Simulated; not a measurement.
# Tl2Pt: element swaps in one structure, part 2 of 3

What happens to the structure of Tl2Pt under Tl → B; Tl → Li? Each swap replaces an element on all its sites; cell and atoms are relaxed again.

DFT PBEsol, scalar-relativistic, plane waves, PAW. Earlier steps stand in the parts before.

## (5) Full relaxation (B2Pt)

Input file input.yaml:

```yaml
crystal:
  lattice:
    - [-2.3764901686, 2.3764901686, 2.6545622315]
    - [2.3764901686, -2.3764901686, 2.6545622315]
    - [2.3764901686, 2.3764901686, -2.6545622315]
  atoms:
    - { symbol: B, position: [0.1227435649, 0.6227435649, 0.7454871297] }
    - { symbol: B, position: [0.6227435649, 0.8772564351, 0.5] }
    - { symbol: B, position: [0.8772564351, 0.3772564351, 0.2545128703] }
    - { symbol: B, position: [0.3772564351, 0.1227435649, 0.5] }
    - { symbol: Pt, position: [0.75, 0.75, 0.0] }
    - { symbol: Pt, position: [0.25, 0.25, 0.0] }
basis:
  ecutwfc: 420
kpoints:
  mp_grid: { grid: [10, 10, 10] }
hamiltonian:
  xc: pbesol
scf:
  occupations: { method: gaussian, width: 0.1 }
output:
  forces: true
  stress: true
  eigenvalues: true
  write_density: true
  write_potential: true
  elf: true
  volumetric_format: npy
relax:
  adjacent_minimum: "off"
  f_tol: 0.01
  max_steps: 60
  cell: { stress_tol: 0.1 }
```

Launch:

```bash
$ dft run input.yaml --threads 1 --pin off --max-ram 2560MiB --backend cpu --events-out ev --progress --plain --runs-dir out
```

What it wrote:

```text
Warning: RAYON_NUM_THREADS=1 ignored (pool sized by the plan → 1); use --threads N
Engine: dft, aarch64-unknown-linux-gnu
Pseudopotentials: kind: paw
Pseudopotential: B, paw, valence charge 3, recommended cutoff 420 eV (normal), B.paw
Pseudopotential: Pt, paw, valence charge 18, recommended cutoff 420 eV (normal), Pt.paw
Functional definition: PBEsol
  exchange = pbesol_x
  correlation = pbesol_c
Crystal: 6 atoms, lattice volume = 59.969 Å³
Basis set: ecut = 420 eV, 1177 PW (Γ), exchange–correlation on 60×60×60 points (8 copies of the dense FFT grid, shifted against one another)
Bands: 30, of which v1, the nominal top of the filled ones, is band 24 counted from 1 (23 counted from 0)
Symmetry: 16 space group operations
Space group: I4/mcm (ITA 140), of the structure as read, at distance tolerance 3.9e-5 Å
k-points: 102 of 1000
Non-local potential: B, projectors of the file, l = 0: 2, l = 1: 2, l = 2: 1
Non-local potential: Pt, projectors of the file, l = 0: 3, l = 1: 2, l = 2: 2, l = 3: 1
PAW form: soft (Blöchl's): semilocal exchange-correlation on the pseudo side does not see the compensation charge
PAW frozen core: B, regenerated for the run's functional, and the local potential with it (the file was generated under x = pbe(κ = 0.804, μ = 0.2195149727645171), c = pbe(β = 0.06672455060314922))
PAW frozen core: Pt, regenerated for the run's functional, and the local potential with it (the file was generated under x = pbe(κ = 0.804, μ = 0.2195149727645171), c = pbe(β = 0.06672455060314922))
PAW one-centre angular grid: B, 110 points (default); XC on 64 Gauss nodes
PAW one-centre angular grid: Pt, 590 points (default); XC on 64 Gauss nodes
Initial density: superposition of atomic densities (neutral atoms: chi_scale 0, normalization atom), corrected by the library's trained network
Initial wavefunctions: pseudopotential atomic-orbital guess
Functional: x = pbesol(κ = 0.804, μ = 0.12345679012345678), c = pbesol(β = 0.046)
SCF iter   1: F=—  HF=-25375.586967 eV  |F-HF|=—  |Δ(HF+E_count)|=         —  Δρ=9.90e-3  dr2=2.64e-2  ethr=1.77e-3  ⟨swp⟩=5.7  Hψ=12799  notcnv=0
preconditioner: auto → Kerker (q_TF=auto, 2.629 Å⁻¹)  [metal: Δε(μ)=0.009 eV  Ē_g=8.499 eV  σ=0.100 eV  W_gap=0.05  n_scr=14 (ndim 8)  ℏωp=27.1 eV  f_vac=0.000  D(μ)=1.95/eV (n_scr^D=14)]
SCF iter   2: F=—  HF=-25375.584671 eV  |F-HF|=—  |Δ(HF+E_count)|=   2.30e-3  Δρ=5.56e-3  dr2=7.79e-3  ethr=5.50e-5  ⟨swp⟩=1.2  Hψ=3899  notcnv=0
SCF iter   3: F=—  HF=-25375.583647 eV  |F-HF|=—  |Δ(HF+E_count)|=   1.02e-3  Δρ=1.01e-3  dr2=6.13e-4  ethr=1.62e-5  ⟨swp⟩=2.3  Hψ=4567  notcnv=0
SCF iter   4: F=—  HF=-25375.583536 eV  |F-HF|=—  |Δ(HF+E_count)|=   1.10e-4  Δρ=2.67e-4  dr2=4.52e-5  ethr=1.28e-6  ⟨swp⟩=2.1  Hψ=4248  notcnv=0
SCF iter   5: F=—  HF=-25375.583520 eV  |F-HF|=—  |Δ(HF+E_count)|=   1.59e-5  Δρ=5.11e-5  dr2=1.36e-6  ethr=9.42e-8  ⟨swp⟩=2.1  Hψ=4304  notcnv=0
SCF iter   6: F=-25375.583520 eV  HF=-25375.583520 eV  |F-HF|=6.34e-8  |Δ(HF+E_count)|=   2.35e-7  Δρ=1.08e-5  dr2=9.93e-8  ethr=2.08e-10  ⟨swp⟩=9.3  Hψ=21138  notcnv=0
SCF 1 converged in 6 iterations: F = -25375.583520 eV  dr2 = 9.93e-8
relax step   1: F+E_penalty+E_count = -25375.58352019 eV  Δ(F+E_penalty+E_count) = +0.000e0 eV  max|allowed force component| = 2.727e-4 eV/Å  Δτ_max = 0.0000 Å  P = -0.032 GPa  Ω = 59.969 Å³  (6 SCF iters, dr2 threshold 1.00e-7 eV, accepted)
Crystal: 6 atoms, lattice volume = 59.972 Å³
Initial density: handed on by an earlier stage of this run
Initial wavefunctions: those handed on with the density
iter 1 solved again at ethr=9.52e-7 eV; its pass at ethr=3.10e-3 eV (dr2=4.57e-4 eV) is discarded
SCF iter   1: F=—  HF=-25375.586191 eV  |F-HF|=—  |Δ(HF+E_count)|=         —  Δρ=1.71e-3  dr2=5.02e-4  ethr=9.52e-7  ⟨swp⟩=2.1  Hψ=16754  notcnv=0
preconditioner: auto → Kerker (q_TF=auto, 2.629 Å⁻¹)  [metal: Δε(μ)=0.007 eV  Ē_g=8.469 eV  σ=0.100 eV  W_gap=0.04  n_scr=14 (ndim 8)  ℏωp=27.1 eV  f_vac=0.000  D(μ)=1.93/eV (n_scr^D=14)]
SCF iter   2: F=—  HF=-25375.586098 eV  |F-HF|=—  |Δ(HF+E_count)|=   9.30e-5  Δρ=8.61e-4  dr2=1.28e-4  ethr=9.52e-7  ⟨swp⟩=1.0  Hψ=3061  notcnv=0
SCF iter   3: F=—  HF=-25375.586072 eV  |F-HF|=—  |Δ(HF+E_count)|=   2.63e-5  Δρ=1.96e-4  dr2=1.32e-5  ethr=2.67e-7  ⟨swp⟩=2.1  Hψ=4982  notcnv=0
SCF iter   4: F=—  HF=-25375.586070 eV  |F-HF|=—  |Δ(HF+E_count)|=   2.25e-6  Δρ=4.34e-5  dr2=7.93e-7  ethr=2.75e-8  ⟨swp⟩=2.3  Hψ=5150  notcnv=0
SCF iter   5: F=-25375.586069 eV  HF=-25375.586069 eV  |F-HF|=1.00e-8  |Δ(HF+E_count)|=   1.92e-7  Δρ=5.65e-6  dr2=1.97e-8  ethr=1.25e-9  ⟨swp⟩=8.3  Hψ=18690  notcnv=0
SCF 2 converged in 5 iterations: F = -25375.586069 eV  dr2 = 1.97e-8
relax step   2: F+E_penalty+E_count = -25375.58606936 eV  Δ(F+E_penalty+E_count) = -2.549e-3 eV  max|allowed force component| = 1.704e-3 eV/Å  Δτ_max = 0.0023 Å  P = -0.218 GPa  Ω = 59.972 Å³  energy of the carried Pulay correction = -1.469e-6 eV  (5 SCF iters, dr2 threshold 6.00e-7 eV, accepted)
Crystal: 6 atoms, lattice volume = 59.891 Å³
iter 1 solved again at ethr=3.83e-7 eV; its pass at ethr=3.10e-3 eV (dr2=1.84e-4 eV) is discarded
SCF iter   1: F=—  HF=-25375.586236 eV  |F-HF|=—  |Δ(HF+E_count)|=         —  Δρ=4.12e-4  dr2=1.83e-4  ethr=3.83e-7  ⟨swp⟩=2.7  Hψ=13941  notcnv=0
preconditioner: auto → Kerker (q_TF=auto, 2.629 Å⁻¹)  [metal: Δε(μ)=0.006 eV  Ē_g=8.477 eV  σ=0.100 eV  W_gap=0.03  n_scr=14 (ndim 8)  ℏωp=27.1 eV  f_vac=0.000  D(μ)=1.94/eV (n_scr^D=14)]
SCF iter   2: F=—  HF=-25375.586207 eV  |F-HF|=—  |Δ(HF+E_count)|=   2.85e-5  Δρ=1.56e-4  dr2=1.20e-5  ethr=3.82e-7  ⟨swp⟩=2.2  Hψ=4114  notcnv=0
SCF iter   3: F=—  HF=-25375.586194 eV  |F-HF|=—  |Δ(HF+E_count)|=   1.30e-5  Δρ=7.70e-5  dr2=3.62e-6  ethr=2.50e-8  ⟨swp⟩=2.0  Hψ=4604  notcnv=0
SCF iter   4: F=-25375.586193 eV  HF=-25375.586193 eV  |F-HF|=1.99e-8  |Δ(HF+E_count)|=   1.28e-6  Δρ=1.05e-5  dr2=4.59e-8  ethr=3.57e-10  ⟨swp⟩=6.1  Hψ=19645  notcnv=0
SCF 3 converged in 4 iterations: F = -25375.586193 eV  dr2 = 4.59e-8
relax step   3: F+E_penalty+E_count = -25375.58619289 eV  Δ(F+E_penalty+E_count) = -1.235e-4 eV  max|allowed force component| = 2.300e-3 eV/Å  Δτ_max = 0.0004 Å  P = +0.107 GPa  Ω = 59.891 Å³  energy of the carried Pulay correction = +8.100e-5 eV  (4 SCF iters, dr2 threshold 1.72e-7 eV, accepted)
Crystal: 6 atoms, lattice volume = 59.917 Å³
iter 1 solved again at ethr=3.99e-8 eV; its pass at ethr=3.10e-3 eV (dr2=1.92e-5 eV) is discarded
SCF iter   1: F=—  HF=-25375.586182 eV  |F-HF|=—  |Δ(HF+E_count)|=         —  Δρ=1.36e-4  dr2=1.94e-5  ethr=3.99e-8  ⟨swp⟩=1.0  Hψ=11730  notcnv=0
preconditioner: auto → Kerker (q_TF=auto, 2.629 Å⁻¹)  [metal: Δε(μ)=0.006 eV  Ē_g=8.476 eV  σ=0.100 eV  W_gap=0.03  n_scr=14 (ndim 8)  ℏωp=27.1 eV  f_vac=0.000  D(μ)=1.93/eV (n_scr^D=14)]
SCF iter   2: F=—  HF=-25375.586176 eV  |F-HF|=—  |Δ(HF+E_count)|=   5.87e-6  Δρ=3.85e-5  dr2=7.63e-7  ethr=3.99e-8  ⟨swp⟩=2.4  Hψ=4258  notcnv=0
SCF iter   3: F=—  HF=-25375.586176 eV  |F-HF|=—  |Δ(HF+E_count)|=   1.41e-7  Δρ=2.01e-5  dr2=1.95e-7  ethr=7.53e-11  ⟨swp⟩=7.4  Hψ=17271  notcnv=0
SCF iter   4: F=-25375.586176 eV  HF=-25375.586176 eV  |F-HF|=7.68e-10  |Δ(HF+E_count)|=   5.82e-8  Δρ=1.80e-6  dr2=1.89e-9  ethr=7.53e-11  ⟨swp⟩=5.9  Hψ=18845  notcnv=0
SCF 4 converged in 4 iterations: F = -25375.586176 eV  dr2 = 1.89e-9
relax step   4: F+E_penalty+E_count = -25375.58617579 eV  Δ(F+E_penalty+E_count) = +1.710e-5 eV  max|allowed force component| = 4.698e-4 eV/Å  Δτ_max = 0.0001 Å  P = +0.001 GPa  Ω = 59.917 Å³  energy of the carried Pulay correction = +5.440e-5 eV  (4 SCF iters, dr2 threshold 3.62e-8 eV, accepted)
Initial wavefunctions: pseudopotential atomic-orbital guess (no wavefunctions were taken with the density)
iter 1 solved again at ethr=2.80e-8 eV; its pass at ethr=3.10e-3 eV (dr2=1.34e-5 eV) is discarded
SCF iter   1: F=—  HF=-25375.586148 eV  |F-HF|=—  |Δ(HF+E_count)|=         —  Δρ=2.44e-5  dr2=4.57e-8  ethr=2.80e-8  ⟨swp⟩=3.7  Hψ=20624  notcnv=0
preconditioner: auto → Kerker (q_TF=auto, 2.629 Å⁻¹)  [metal: Δε(μ)=0.006 eV  Ē_g=8.475 eV  σ=0.100 eV  W_gap=0.03  n_scr=14 (ndim 8)  ℏωp=27.1 eV  f_vac=0.000  D(μ)=1.94/eV (n_scr^D=14)]
SCF iter   2: F=—  HF=-25375.586144 eV  |F-HF|=—  |Δ(HF+E_count)|=   4.18e-6  Δρ=1.26e-5  dr2=1.13e-8  ethr=9.53e-11  ⟨swp⟩=2.0  Hψ=5100  notcnv=0
SCF iter   3: F=-25375.586144 eV  HF=-25375.586144 eV  |F-HF|=4.37e-11  |Δ(HF+E_count)|=   2.40e-8  Δρ=9.97e-7  dr2=1.66e-10  ethr=1.00e-12  ⟨swp⟩=4.9  Hψ=16519  notcnv=0
SCF 5 converged in 3 iterations: F = -25375.586144 eV  dr2 = 1.66e-10
relax step   5: F+E_penalty+E_count = -25375.58614355 eV  Δ(F+E_penalty+E_count) = +3.224e-5 eV  max|allowed force component| = 5.017e-4 eV/Å  Δτ_max = 0.0000 Å  P = -0.003 GPa  Ω = 59.917 Å³  stress off target by 1.11e-2 GPa  SCF on the basis re-selected at this cell (its energy is not comparable with the rows above)  (3 SCF iters)
basis re-selected at this cell: Δ(F+E_penalty+E_count) = +3.224e-5 eV, ΔP = -0.003 GPa vs the last step (what re-selecting the basis moved, of the pressure what is left beyond the Pulay correction that the steps carried, after the strain that the cell walked since its last selection, with what the two solves' SCF thresholds leave and, on support functions, any second-order correction that the steps lacked; it is no measure of the basis error at this ecutwfc). This SCF's stress stands 1.11e-2 GPa from its target on what of the cell is left free (relax.cell.stress_tol is 1.00e-1 GPa) and its largest allowed force component is 5.02e-4 eV/Å (relax.f_tol is 1.00e-2 eV/Å): within both
SCF converged after 3 iterations
Free energy (F): -25375.586144 eV
Harris-Foulkes:  -25375.586144 eV  (|F-HF|=4.37e-11)
Internal energy: -25375.576459 eV  (E = F + TS)
E sigma→0 (E₀):  -25375.581301 eV
Entropy (-TS):   -0.009684 eV (-1.614 meV/atom)
Fermi energy:    16.837698 eV
--- Per-component energies (eV) ---
  E_band       = -407.649564
  E_kinetic    = 1459.358847
  E_local      = -4133.872010  (includes V_loc(G=0)·N_el)
  E_nonlocal   = 451.535572
  E_hartree    = 1581.936082
  E_xc         = -647.844005
  E_vxc        = -756.352757  (∫ρ·V_xc dr)
  E_paw        = -18933.467042  (= ΣΔE_a)
  E_vpaw       = -592.191730  (= ΣTr[D̂ρ^β])
  E_aug_tail   = 0.000381  (compensation charges beyond the density's cutoff)
  E_ewald      = -5153.857090
  E_core_change = 0.632806  (= ΣΔE_core)
  E_smearing   = -0.009684  (= −TS)
  E_closure    = -0.000000  (closes the sum)
  Σ components = -25375.586144   (vs F -25375.586144, Δ=0.00e0)
--- Forces (eV/Å), atoms counted from 1 ---
  atom   1  B     -0.00050171    -0.00050171     0.00000000
  atom   2  B      0.00050171    -0.00050171     0.00000000
  atom   3  B      0.00050171     0.00050171     0.00000000
  atom   4  B     -0.00050171     0.00050171    -0.00000000
  atom   5  Pt     0.00000000     0.00000000     0.00000000
  atom   6  Pt    -0.00000000    -0.00000000     0.00000000
  max |Σ_I F_I| component: 4.51e-17 eV/Å
--- Stress (GPa, compression-positive) ---
       -0.009758       0.000000       0.000000
        0.000000      -0.009758      -0.000000
       -0.000000      -0.000000       0.011065
  P = ⅓ Tr σ = -0.0028 GPa (-0.028 kbar)
--- Band table (eV; the first three rows and the last of 102) ---
  k-point 0: bands = ["-82.8619", "-82.8413", "-37.3907", "-37.0132", "-36.9757", "-36.9757", "-36.9621", "-36.9621", "3.3055", "7.9669", "7.9669", "9.6570", "9.6828", "10.1963", "11.0289", "12.5345", "13.9119", "13.9119", "14.2863", "15.0044", "15.2225", "15.3075", "15.4067", "15.4067", "16.5918", "16.5918", "18.9983", "19.6469", "20.5444", "20.5444"]
  k-point 1: bands = ["-82.8618", "-82.8414", "-37.3910", "-37.0130", "-36.9785", "-36.9755", "-36.9624", "-36.9595", "3.4381", "7.8166", "8.0847", "9.5698", "9.7319", "10.2937", "11.3043", "12.3470", "13.6519", "13.7888", "14.0477", "14.2271", "14.6535", "14.8644", "15.7186", "16.1436", "16.3870", "17.3124", "19.2339", "20.1364", "20.4990", "20.8654"]
  k-point 2: bands = ["-82.8617", "-82.8415", "-37.3917", "-37.0125", "-36.9859", "-36.9749", "-36.9630", "-36.9527", "3.8277", "7.4995", "8.4325", "9.1806", "9.8938", "10.5814", "11.9548", "11.9793", "12.5988", "13.4264", "13.5007", "13.8485", "14.0252", "14.7313", "15.2367", "16.3946", "16.8688", "18.0735", "19.8462", "20.3989", "21.1333", "21.4108"]
  k-point 101: bands = ["-82.8607", "-82.8424", "-37.3968", "-37.0092", "-37.0028", "-37.0028", "-36.9369", "-36.9369", "6.9674", "7.7740", "8.2195", "8.4025", "9.9482", "9.9482", "10.2004", "10.2004", "11.4366", "13.2127", "13.2127", "13.5576", "13.8057", "14.1834", "14.6057", "16.4720", "17.1390", "18.1941", "21.5271", "21.8548", "21.8548", "22.2516"]
--- Relaxed structure (4 steps of the walk, 4 accepted, 1 SCFs on fresh bases) ---
  F+E_penalty+E_count = -25375.58614355 eV   max|allowed force component| = 5.017e-4 eV/Å   (the final SCF, on the basis selected at the relaxed cell)
  cell:  # Å, volume = 59.9172 Å³
    - [-2.367016597791422, 2.367016597791422, 2.673554688715673]
    - [2.367016597791422, -2.367016597791422, 2.673554688715673]
    - [2.367016597791422, 2.367016597791422, -2.673554688715673]
  atoms:
    - { symbol: B, position: [0.12312854714188085, 0.6231285471418808, 0.7462570942837616] }
    - { symbol: B, position: [0.6231285471418809, 0.8768714528581194, 0.5] }
    - { symbol: B, position: [0.8768714528581194, 0.3768714528581193, 0.2537429057162384] }
    - { symbol: B, position: [0.37687145285811924, 0.1231285471418808, 0.5] }
    - { symbol: Pt, position: [0.75, 0.75, -1.4256872735194924e-20] }
    - { symbol: Pt, position: [0.25, 0.25, -1.4256872735194915e-20] }
```

Run time: 52 s. Hardware: 1 thread of Arm Neoverse V1, shared host; peak memory 0.43 GiB.

Relaxation path:

```csv
step,E - E(step 1) (eV/cell),largest force component (eV/Å),pressure (GPa),volume (Å³)
1,0.0000,0.0003,-0.03,59.97
2,-0.0025,0.0017,-0.22,59.97
3,-0.0027,0.0023,0.11,59.89
4,-0.0027,0.0005,0.00,59.92
5,-0.0026,0.0005,0.00,59.92
```

Step 1 is the start. Step 5 repeats the geometry before it on a plane-wave basis chosen anew for that cell, so its energy need not be comparable with the rows above.

Lengths and angles in the start's conventional setting:

|  | before | after | change |
| --- | --- | --- | --- |
| a (Å) | 4.753 | 4.734 | -0.4 % |
| b (Å) | 4.753 | 4.734 | -0.4 % |
| c (Å) | 5.309 | 5.347 | +0.7 % |
| volume (Å³/atom) | 9.99 | 9.99 | -0.1 % |
| shortest distance (Å) | 1.650 | 1.649 | -0.1 % |
| space group (0.01 Å) | I4/mcm | I4/mcm | same |

The run keeps the 16 symmetry operations of the start, so it could not have lowered the symmetry.

Axes a, b and c in the maps are those of this run's conventional cell (a, b, c = 4.734, 4.734, 5.347 Å).

Density in a lattice plane of the grid's cell (edges 4.73 and 4.73 Å, at 0.000 of the third edge), which holds B.

Values in e/Å³, 12 rows by 12 columns:
```
0.41 0.38 0.42 0.58 0.46 0.73 0.96 0.56 0.31 0.25 0.30 0.38
0.37 0.30 0.33 0.53 0.49 0.46 0.58 0.31 0.19 0.22 0.33 0.42
0.42 0.25 0.22 0.33 0.53 0.58 0.42 0.25 0.22 0.33 0.53 0.58
0.58 0.31 0.19 0.22 0.33 0.42 0.37 0.30 0.33 0.53 0.48 0.46
0.96 0.56 0.31 0.25 0.30 0.38 0.41 0.38 0.42 0.58 0.46 0.73
1.15 0.96 0.58 0.42 0.37 0.41 0.46 0.41 0.37 0.42 0.58 0.96
0.96 0.73 0.46 0.58 0.42 0.38 0.41 0.38 0.30 0.25 0.31 0.56
0.58 0.46 0.48 0.53 0.33 0.30 0.37 0.42 0.33 0.22 0.19 0.31
0.42 0.58 0.53 0.33 0.22 0.25 0.42 0.58 0.53 0.33 0.22 0.25
0.37 0.42 0.33 0.22 0.19 0.31 0.58 0.46 0.49 0.53 0.33 0.30
0.41 0.38 0.30 0.25 0.31 0.56 0.96 0.73 0.46 0.58 0.42 0.38
0.46 0.41 0.37 0.42 0.58 0.96 1.15 0.96 0.58 0.42 0.37 0.41
```
Columns run along the first of these edges and rows up along the second, over one cell in 12 and 12 even steps from the bottom left corner. Atoms in the plane (fractional): B at (0.62, 0.12), B at (0.88, 0.62), B at (0.38, 0.88), B at (0.12, 0.38).

ELF in the same plane.

Ten even steps from '0' (0.00) to '9' (0.98):
```
223346531269999754333322
323356520015887532223333
333356520002565311234444
432335542123443211345665
542223455555542223455555
443111345665432335542123
565311234444333356520002
887532223333323356520015
999754333322223346531269
999644544322222344544699
996213564332222333345799
851002565332333332223578
520002565333344443211356
432124553323456654311134
555555432224555555432224
456654311234432124553323
344443211356520002565333
333332223578851002565332
222333345799996213564332
222344544699999644544322
```
Columns run along the first of these edges and rows up along the second, over one cell in 24 and 20 even steps from the bottom left corner. Atoms in the plane (fractional): B at (0.62, 0.12), B at (0.88, 0.62), B at (0.38, 0.88), B at (0.12, 0.38).

Both are smooth fields of the valence electrons: close to the nuclei they are not physical.

Maxima of ELF outside the ion cores: 0.98 on the B–B line, 0.8 Å from B; 0.69 in the shell around B, 0.7 Å from B.

## (6) The substitution Tl → Li

The start of Li2Pt: fractional positions of relaxed Tl2Pt, cell scaled by 0.945, a guess from tabulated radii.

## (7) Probe: one point at the start (Li2Pt)

Input file input.yaml:

```yaml
crystal:
  lattice:
    - [-3.2442947678, 3.2442947678, 2.6266302468]
    - [3.2442947678, -3.2442947678, 2.6266302468]
    - [3.2442947678, 3.2442947678, -2.6266302468]
  atoms:
    - { symbol: Li, position: [0.1602136108, 0.6602136108, 0.8204272216] }
    - { symbol: Li, position: [0.6602136108, 0.8397863892, 0.5] }
    - { symbol: Li, position: [0.8397863892, 0.3397863892, 0.1795727784] }
    - { symbol: Li, position: [0.3397863892, 0.1602136108, 0.5] }
    - { symbol: Pt, position: [0.75, 0.75, 0.0] }
    - { symbol: Pt, position: [0.25, 0.25, 0.0] }
basis:
  ecutwfc: 420
kpoints:
  mp_grid: { grid: [4, 4, 4] }
hamiltonian:
  xc: pbesol
scf:
  occupations: { method: gaussian, width: 0.1 }
output:
  forces: true
  stress: true
  eigenvalues: true
```

Launch:

```bash
$ dft run input.yaml --threads 1 --pin off --max-ram 2560MiB --backend cpu --events-out ev --progress --plain --runs-dir out
```

What it wrote, shortened:

```text
Warning: RAYON_NUM_THREADS=1 ignored (pool sized by the plan → 1); use --threads N
[...]
[... 1 set-up line as earlier in the session ...]
Pseudopotential: Li, paw, valence charge 3, recommended cutoff 420 eV (normal), Li.paw
[... 2 set-up lines as earlier in the session ...]
[...]
Crystal: 6 atoms, lattice volume = 110.586 Å³
[...]
  atom   3  Li    -0.38421026    -0.38421026     0.00000000
  atom   4  Li     0.38421026    -0.38421026     0.00000000
  atom   5  Pt     0.00000000    -0.00000000     0.00000000
  atom   6  Pt     0.00000000     0.00000000     0.00000000
[...]
--- Stress (GPa, compression-positive) ---
       -6.177683      -0.000000       0.000000
       -0.000000      -6.177683      -0.000000
        0.000000       0.000000      -4.104769
  P = ⅓ Tr σ = -5.4867 GPa (-54.867 kbar)
--- Band table (eV; the first three rows and the last of 13) ---
[...]
```

Run time: 2.8 s. Hardware: 1 thread of Arm Neoverse V1, shared host; peak memory 0.35 GiB.

The probe gives pressure -5.5 GPa, largest force 0.54 eV/Å, gap on this mesh none (metal). The gap decides the next run's mesh: 10×10×10 points.

[end of part 2 of 3]
